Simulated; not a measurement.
**1x4x4 NaCl rock-salt block (Na8Cl8): one molecule under many settings**

Aim: run 1x4x4 NaCl rock-salt block (Na8Cl8) under a spread of inputs, and see what each costs and gives.

Method: the settings change from run to run; program: unnamed code, Gaussian basis.

4 further runs of the same task are left out: 4 that didn't finish. Runs told in other sessions of the task aren't counted.

**1. The molecule**

The geometry comes from an earlier relaxation with r2SCAN-D4/def2-SVP; it is a stationary point, not always the lowest conformer.

16 atoms, charge 0, spin multiplicity 1.

Atoms are counted from 1 here; the program's logs count them from 0.

Bond lengths: Na1–Cl2 2.521 Å, Na1–Cl5 2.520 Å, Cl2–Na3 2.614 Å, Cl2–Na6 2.709 Å, Na3–Cl4 2.523 Å, Na3–Cl7 2.726 Å, Cl4–Na8 2.523 Å, Cl5–Na6 2.710 Å, Cl5–Na9 2.613 Å, Na6–Cl7 2.661 Å, Na6–Cl10 2.662 Å, Cl7–Na8 2.723 Å, Cl7–Na11 2.662 Å, Na8–Cl12 2.613 Å, Na9–Cl10 2.723 Å, Na9–Cl13 2.523 Å, Cl10–Na11 2.661 Å, Cl10–Na14 2.726 Å and more. Angles: Cl2–Na1–Cl5 103.2°, Na1–Cl2–Na3 156.7°, Na1–Cl2–Na6 81.6°, Na3–Cl2–Na6 86.1°, Cl2–Na3–Cl4 157.3°, Cl2–Na3–Cl7 94.1°, Cl4–Na3–Cl7 95.8°, Na3–Cl4–Na8 87.8°, Na1–Cl5–Na6 81.6°, Na1–Cl5–Na9 157.1°, Na6–Cl5–Na9 86.0°, Cl2–Na6–Cl5 93.6°, Cl2–Na6–Cl7 93.4°, Cl2–Na6–Cl10 150.8°, Cl5–Na6–Cl7 150.0°, Cl5–Na6–Cl10 93.5°, Cl7–Na6–Cl10 94.4°, Na3–Cl7–Na6 84.9° and more.

Coordinates:

```xyz
16
Cl8Na8
Na   -0.0020   -3.6986   -3.6963
Cl   -0.3925   -3.9612   -1.2201
Na    0.1707   -3.8080    1.3282
Cl   -0.2677   -3.8135    3.8125
Cl    0.3794   -1.2210   -3.9582
Na   -0.0127   -1.2792   -1.2771
Cl    0.9663   -1.2043    1.1963
Na    0.1671   -1.3286    3.7967
Na   -0.1671    1.3289   -3.7968
Cl   -0.9671    1.2044   -1.1965
Na    0.0116    1.2793    1.2770
Cl   -0.3796    1.2210    3.9585
Cl    0.2683    3.8137   -3.8125
Na   -0.1709    3.8080   -1.3283
Cl    0.3926    3.9609    1.2200
Na    0.0035    3.6984    3.6965
```

**2. r2SCAN/def2-mTZVP**

in.yaml

```yaml
crystal:
  periodic: [false, false, false]
  atoms:
    - {symbol: Na, position_ang: [-0.002020, -3.698623, -3.696288]}
    - {symbol: Cl, position_ang: [-0.392500, -3.961235, -1.220082]}
    - {symbol: Na, position_ang: [0.170679, -3.807976, 1.328195]}
    - {symbol: Cl, position_ang: [-0.267712, -3.813530, 3.812512]}
    - {symbol: Cl, position_ang: [0.379427, -1.220972, -3.958185]}
    - {symbol: Na, position_ang: [-0.012726, -1.279223, -1.277140]}
    - {symbol: Cl, position_ang: [0.966292, -1.204288, 1.196340]}
    - {symbol: Na, position_ang: [0.167147, -1.328592, 3.796668]}
    - {symbol: Na, position_ang: [-0.167054, 1.328871, -3.796773]}
    - {symbol: Cl, position_ang: [-0.967051, 1.204390, -1.196502]}
    - {symbol: Na, position_ang: [0.011632, 1.279281, 1.277017]}
    - {symbol: Cl, position_ang: [-0.379565, 1.220989, 3.958498]}
    - {symbol: Cl, position_ang: [0.268251, 3.813689, -3.812450]}
    - {symbol: Na, position_ang: [-0.170860, 3.807977, -1.328308]}
    - {symbol: Cl, position_ang: [0.392552, 3.960867, 1.220045]}
    - {symbol: Na, position_ang: [0.003527, 3.698354, 3.696465]}
basis:
  gaussian: {orbitals: def2-mTZVP}
hamiltonian: {xc: {name: r2SCAN}}
scf: {omitted_lower_state_checks: [starts]}
output: {forces: true}
```

On the command line:

```
$ dft run in.yaml --threads 4 --pin off --events-out ev --progress --plain --max-ram 6963MiB
```

What it wrote:

```text
Functional definition: r2SCAN
  name "r2SCAN"
  cite "Furness, Kaplan, Ning, Perdew & Sun, J. Phys. Chem. Lett. 11, 8208 (2020) doi:10.1021/acs.jpclett.0c02405"
  cite "Furness, Kaplan, Ning, Perdew & Sun, J. Phys. Chem. Lett. 11, 9248 (2020) doi:10.1021/acs.jpclett.0c03077"
  parent r2scan
  parameter k0 = 0.174
  parameter k1 = 0.065
  parameter a1 = 4.9479
  exchange = r2scan_x(k0 = k0, k1 = k1, a1 = a1)
  correlation = r2scan_c
these checks for a lower state are left out or cut short: starts
3280 factors; their error is unknown
mean field evaluation 1: about -135520.1837 eV, gradient 5.3e1 eV
mean field evaluation 2: about -135518.1246 eV, gradient 6.6e1 eV
mean field evaluation 4: about -135527.9027 eV, gradient 1.8e0 eV
mean field evaluation 8: about -135527.9042 eV, gradient 1.1e-1 eV
mean field evaluation 16: about -135527.7925 eV, gradient 5.1e-5 eV
mean field -135527.79251711 eV, -4980.5545109665 hartree, gradient 5.1e-5 eV, S^2 0.000000; 0 other end points of the search recorded, 0 dependent functions left out
the calculation of the forces begins
reference -135527.79256706 eV, -4980.5545128023 hartree; 112, 112 occupied and 176, 176 virtual orbitals, 3280 factors
Total energy: -135527.79256706 eV, -4980.5545128023 hartree
Atom 0 at    -0.002020    -3.698623    -3.696288 Å, force     0.000722    -0.128456    -0.128333 eV/Å
Atom 1 at    -0.392500    -3.961235    -1.220082 Å, force    -0.016398    -0.026627     0.014102 eV/Å
Atom 2 at     0.170679    -3.807976     1.328195 Å, force     0.031993    -0.084484    -0.036688 eV/Å
Atom 3 at    -0.267712    -3.813530     3.812512 Å, force    -0.032570    -0.090480     0.089714 eV/Å
Atom 4 at     0.379427    -1.220972    -3.958185 Å, force     0.015165     0.011940    -0.024026 eV/Å
Atom 5 at    -0.012726    -1.279223    -1.277140 Å, force    -0.000855     0.002805     0.003698 eV/Å
Atom 6 at     0.966292    -1.204288     1.196340 Å, force    -0.009228    -0.014506     0.016860 eV/Å
Atom 7 at     0.167147    -1.328592     3.796668 Å, force     0.031883     0.031090     0.089658 eV/Å
Atom 8 at    -0.167054     1.328871    -3.796773 Å, force    -0.031871    -0.031794    -0.089481 eV/Å
Atom 9 at    -0.967051     1.204390    -1.196502 Å, force     0.009137     0.014927    -0.017335 eV/Å
Atom 10 at     0.011632     1.279281     1.277017 Å, force     0.000822    -0.003284    -0.003212 eV/Å
Atom 11 at    -0.379565     1.220989     3.958498 Å, force    -0.015173    -0.011561     0.023622 eV/Å
Atom 12 at     0.268251     3.813689    -3.812450 Å, force     0.032579     0.090476    -0.089769 eV/Å
Atom 13 at    -0.170860     3.807977    -1.328308 Å, force    -0.031937     0.084498     0.037168 eV/Å
Atom 14 at     0.392552     3.960867     1.220045 Å, force     0.016366     0.026950    -0.014430 eV/Å
Atom 15 at     0.003527     3.698354     3.696465 Å, force    -0.000635     0.128506     0.128452 eV/Å
Dipole moment:     0.000580     0.000157    -0.000327 e Å
Checks for a lower state left out: starts
```

Wall time 24 s (4 threads of Arm Neoverse V2, shared host); peak memory 0.93 GiB.

Largest force 0.182 eV/Å, dipole 0.00 D.

**3. r2SCAN/6-31G**

This run has multiplicity 3, D3(BJ) with three-body dispersion.

Changes to in.yaml since step 2:

```diff
@@ -20,4 +20,5 @@
 basis:
-  gaussian: {orbitals: def2-mTZVP}
-hamiltonian: {xc: {name: r2SCAN}}
+  gaussian: {orbitals: 6-31G}
+magnetization: {spin_polarized: true, initial_magnetization: 2}
+hamiltonian: {xc: {name: r2SCAN}, dispersion: d3bjatm}
 scf: {omitted_lower_state_checks: [starts]}
```

Same command.

What it wrote:

```text
Functional definition: r2SCAN
  name "r2SCAN"
  cite "Furness, Kaplan, Ning, Perdew & Sun, J. Phys. Chem. Lett. 11, 8208 (2020) doi:10.1021/acs.jpclett.0c02405"
  cite "Furness, Kaplan, Ning, Perdew & Sun, J. Phys. Chem. Lett. 11, 9248 (2020) doi:10.1021/acs.jpclett.0c03077"
  parent r2scan
  parameter k0 = 0.174
  parameter k1 = 0.065
  parameter a1 = 4.9479
  exchange = r2scan_x(k0 = k0, k1 = k1, a1 = a1)
  correlation = r2scan_c
these checks for a lower state are left out or cut short: starts
2920 factors; their error is unknown
mean field evaluation 1: about -135507.2858 eV, gradient 3.0e1 eV
mean field evaluation 2: about -135501.4193 eV, gradient 4.2e1 eV
mean field evaluation 4: about -135509.2610 eV, gradient 1.8e1 eV
mean field evaluation 8: about -135510.0531 eV, gradient 1.5e1 eV
mean field evaluation 16: about -135513.5414 eV, gradient 2.6e-1 eV
mean field evaluation 32: about -135513.5748 eV, gradient 2.8e-3 eV
mean field -135513.57475446 eV, -4980.0320178263 hartree, gradient 9.9e-8 eV, S^2 2.000613; 0 other end points of the search recorded, 0 dependent functions left out
the calculation of the forces begins
reference -135513.57484422 eV, -4980.0320211249 hartree; 113, 111 occupied and 95, 97 virtual orbitals, 2920 factors
Total energy: -135513.87734633 eV, -4980.0431378724 hartree
Atom 0 at    -0.002020    -3.698623    -3.696288 Å, force     0.001779    -0.523053    -0.530314 eV/Å
Atom 1 at    -0.392500    -3.961235    -1.220082 Å, force    -0.050770     0.036950     0.371045 eV/Å
Atom 2 at     0.170679    -3.807976     1.328195 Å, force     0.098275    -0.139170    -0.430143 eV/Å
Atom 3 at    -0.267712    -3.813530     3.812512 Å, force    -0.117666    -0.354696     0.355247 eV/Å
Atom 4 at     0.379427    -1.220972    -3.958185 Å, force     0.049619     0.362708     0.047758 eV/Å
Atom 5 at    -0.012726    -1.279223    -1.277140 Å, force    -0.011293    -0.035091    -0.028047 eV/Å
Atom 6 at     0.966292    -1.204288     1.196340 Å, force    -0.050178    -0.113361     0.112986 eV/Å
Atom 7 at     0.167147    -1.328592     3.796668 Å, force     0.095362     0.425216     0.142656 eV/Å
Atom 8 at    -0.167054     1.328871    -3.796773 Å, force    -0.094700    -0.422496    -0.154130 eV/Å
Atom 9 at    -0.967051     1.204390    -1.196502 Å, force     0.060322     0.112514    -0.113939 eV/Å
Atom 10 at     0.011632     1.279281     1.277017 Å, force     0.000533     0.027380     0.036007 eV/Å
Atom 11 at    -0.379565     1.220989     3.958498 Å, force    -0.049604    -0.367125    -0.038884 eV/Å
Atom 12 at     0.268251     3.813689    -3.812450 Å, force     0.117349     0.354138    -0.354687 eV/Å
Atom 13 at    -0.170860     3.807977    -1.328308 Å, force    -0.096314     0.150950     0.427129 eV/Å
Atom 14 at     0.392552     3.960867     1.220045 Å, force     0.050463    -0.044389    -0.366380 eV/Å
Atom 15 at     0.003527     3.698354     3.696465 Å, force    -0.003176     0.529523     0.523697 eV/Å
Dipole moment:    -0.020052    -0.009032     0.008947 e Å
Checks for a lower state left out: starts
```

It took 6.3 min on 4 threads of Arm Neoverse V2, shared host; peak memory 1.7 GiB.

Largest force 0.745 eV/Å, dipole 0.11 D, ⟨S²⟩ 2.001.

**4. SVWN5/def2-SVPD**

Options: unrestricted orbitals, atoms shaken by 0.15 Å.

in.yaml

```yaml
crystal:
  periodic: [false, false, false]
  atoms:
    - {symbol: Na, position_ang: [0.201809, -3.826442, -3.748308]}
    - {symbol: Cl, position_ang: [-0.549833, -3.651795, -1.178966]}
    - {symbol: Na, position_ang: [0.149182, -3.654602, 0.984561]}
    - {symbol: Cl, position_ang: [-0.498869, -3.648919, 3.584072]}
    - {symbol: Cl, position_ang: [0.588749, -1.348749, -4.070819]}
    - {symbol: Na, position_ang: [-0.140606, -1.196280, -0.928393]}
    - {symbol: Cl, position_ang: [0.831126, -1.216013, 1.139193]}
    - {symbol: Na, position_ang: [-0.057267, -1.476058, 3.859011]}
    - {symbol: Na, position_ang: [-0.006291, 1.346798, -3.649056]}
    - {symbol: Cl, position_ang: [-0.954190, 1.269859, -1.386798]}
    - {symbol: Na, position_ang: [-0.076773, 1.363372, 1.228162]}
    - {symbol: Cl, position_ang: [-0.315627, 1.376544, 3.790060]}
    - {symbol: Cl, position_ang: [0.645111, 3.803954, -3.775695]}
    - {symbol: Na, position_ang: [-0.336500, 3.800376, -1.423449]}
    - {symbol: Cl, position_ang: [0.254599, 4.140262, 1.262268]}
    - {symbol: Na, position_ang: [-0.011499, 3.486178, 3.983951]}
basis:
  gaussian: {orbitals: def2-SVPD}
magnetization: {spin_polarized: true, initial_magnetization: 0}
hamiltonian: {xc: {name: SVWN5}}
scf: {omitted_lower_state_checks: [starts]}
output: {forces: true}
```

Launched as before.

What it wrote:

```text
Functional definition: SVWN5
  name "SVWN5"
  cite "Dirac, Proc. Camb. Phil. Soc. 26, 376 (1930) doi:10.1017/S0305004100016108"
  cite "Slater, Phys. Rev. 81, 385 (1951) doi:10.1103/PhysRev.81.385"
  cite "Vosko, Wilk & Nusair, Can. J. Phys. 58, 1200 (1980) doi:10.1139/p80-159"
  exchange = slater_x
  correlation = vwn5_c
these checks for a lower state are left out or cut short: starts
3768 factors; their error is unknown
mean field evaluation 1: about -134979.7952 eV, gradient 4.0e1 eV
mean field evaluation 2: about -134969.6573 eV, gradient 6.0e1 eV
mean field evaluation 4: about -134988.8887 eV, gradient 2.5e0 eV
mean field evaluation 8: about -134988.9279 eV, gradient 9.4e-2 eV
mean field evaluation 16: about -134988.5316 eV, gradient 3.7e-5 eV
mean field -134988.53158215 eV, -4960.7370371309 hartree, gradient 3.7e-5 eV, S^2 0.000000; 0 other end points of the search recorded, 0 dependent functions left out
the calculation of the forces begins
reference -134988.53178886 eV, -4960.7370447276 hartree; 112, 112 occupied and 248, 248 virtual orbitals, 3768 factors
Total energy: -134988.53178886 eV, -4960.7370447276 hartree
Atom 0 at     0.201809    -3.826442    -3.748308 Å, force    -0.092494     0.439949     0.418638 eV/Å
Atom 1 at    -0.549833    -3.651795    -1.178966 Å, force    -0.406588    -0.491417    -1.743146 eV/Å
Atom 2 at     0.149182    -3.654602     0.984561 Å, force     0.251089    -0.259322     1.886540 eV/Å
Atom 3 at    -0.498869    -3.648919     3.584072 Å, force    -0.228614    -1.658113    -0.448631 eV/Å
Atom 4 at     0.588749    -1.348749    -4.070819 Å, force    -0.152698     0.120453     0.258262 eV/Å
Atom 5 at    -0.140606    -1.196280    -0.928393 Å, force    -0.517730     0.328505    -1.825208 eV/Å
Atom 6 at     0.831126    -1.216013     1.139193 Å, force     0.562171     0.492201     1.476964 eV/Å
Atom 7 at    -0.057267    -1.476058     3.859011 Å, force     0.330782     1.904945    -0.111165 eV/Å
Atom 8 at    -0.006291     1.346798    -3.649056 Å, force     0.395173    -0.215464    -0.581763 eV/Å
Atom 9 at    -0.954190     1.269859    -1.386798 Å, force    -0.164192    -0.145621     0.758297 eV/Å
Atom 10 at    -0.076773     1.363372     1.228162 Å, force     0.101404     0.210731    -0.214214 eV/Å
Atom 11 at    -0.315627     1.376544     3.790060 Å, force    -0.383753    -3.162230     0.004374 eV/Å
Atom 12 at     0.645111     3.803954    -3.775695 Å, force    -0.196261    -0.146277     0.176021 eV/Å
Atom 13 at    -0.336500     3.800376    -1.423449 Å, force     0.262383     0.167058     0.180903 eV/Å
Atom 14 at     0.254599     4.140262     1.262268 Å, force    -0.196205    -0.439888     0.159871 eV/Å
Atom 15 at    -0.011499     3.486178     3.983951 Å, force     0.435533     2.854489    -0.395743 eV/Å
Dipole moment:    -0.178218    -0.705169     0.760112 e Å
Checks for a lower state left out: starts
```

It took 22 s on 4 threads of Arm Neoverse V2, shared host; peak memory 1.7 GiB.

Largest force 3.185 eV/Å, dipole 5.05 D, ⟨S²⟩ 0.000.

**5. All runs side by side**

| level | charge | multiplicity | geometry | functions | energy (eV) | time |
| --- | --- | --- | --- | --- | --- | --- |
| r2SCAN/def2-mTZVP | 0 | 1 | relaxed | 288 | -135527.793 | 24 s |
| r2SCAN/6-31G | 0 | 3 | relaxed | 208 | -135513.877 | 6.3 min |
| SVWN5/def2-SVPD | 0 | 1 | shaken | 360 | -134988.532 | 22 s |

**6. Results**

| quantity | value |
| --- | --- |
| runs | 3 |
| quickest | SVWN5/def2-SVPD, 22 s |
| slowest | r2SCAN/6-31G, 6.3 min |

**Reading.** The runs differ in state or geometry as well as level, so their energies can't be set against each other. Run time spans a factor of 17, from SVWN5/def2-SVPD to r2SCAN/6-31G. The jobs differ in tasks and options as well as level. At the r2SCAN-D4/def2-SVP geometry and in the same state, the sound runs without point charges leave forces up to 0.18 eV/Å (r2SCAN/def2-mTZVP), against 3.2 eV/Å where the atoms were moved.
